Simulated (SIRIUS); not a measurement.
**GdBi under changes of volume**

One of the cells (33.240 Å³/atom); the others are scaled copies at fixed shape and fractional positions:

```
Bi Gd
1.0
     0.00000    3.21530    3.21530
     3.21530    0.00000    3.21530
     3.21530    3.21530    0.00000
Bi Gd
1 1
Direct
  0.50000 0.50000 0.50000
  0.00000 0.00000 0.00000
```

The cell is a database's computed one.

| Item | Value |
| --- | --- |
| Program | SIRIUS 7.12.0 |
| Functional | PBEsol |
| Potentials or basis | all-electron FP-LAPW |
| Cutoff | 168 eV |
| Basis | apw+lo standard |
| k mesh | 7 × 7 × 7 |
| Occupations | fermi-dirac, width 0.05 eV |
| Spin | collinear spin, ferromagnetic start |
| Starting moments | [0.0, 7.0] μB |

```tsv
volume (Å³/atom)	energy over the lowest point (meV/atom)	moment (μB per cell)
30.633	?	?
31.285	0.00	6.95
31.937	3.30	6.95
33.240	22.46	6.93
33.892	36.69	6.92
34.544	54.17	6.91
```

Question: What does the run at 30.633 Å³/atom give?

Answer: Energy over the lowest point 0.60 meV/atom; moment 6.96 μB per cell.

Worked out: A Birch-Murnaghan fit of order 3 (a polynomial in V^(-2/3)) to the other rows has its minimum at 31.15 Å³/atom, just outside them, with B0 = V·E''(V) = 59 GPa and B' = 5.7. It gives 1.48 meV/atom at 30.633 Å³/atom, against the run's 0.60. A straight line through the other rows of the moment, of slope -0.013 μB per Å³/atom, extrapolates to 6.96 μB, against the run's 6.96.

Energies are extrapolated to zero smearing.

Caveats: without U or exact exchange the f levels are misplaced, which can shift volumes.

Time and hardware: 6 timed runs behind this (PBEsol equation of state; inputs of 2 atoms) took 3.1 to 5.3 min of wall time each (median 3.3 min), on one thread of Arm Neoverse V2. The hosts were shared with other jobs.
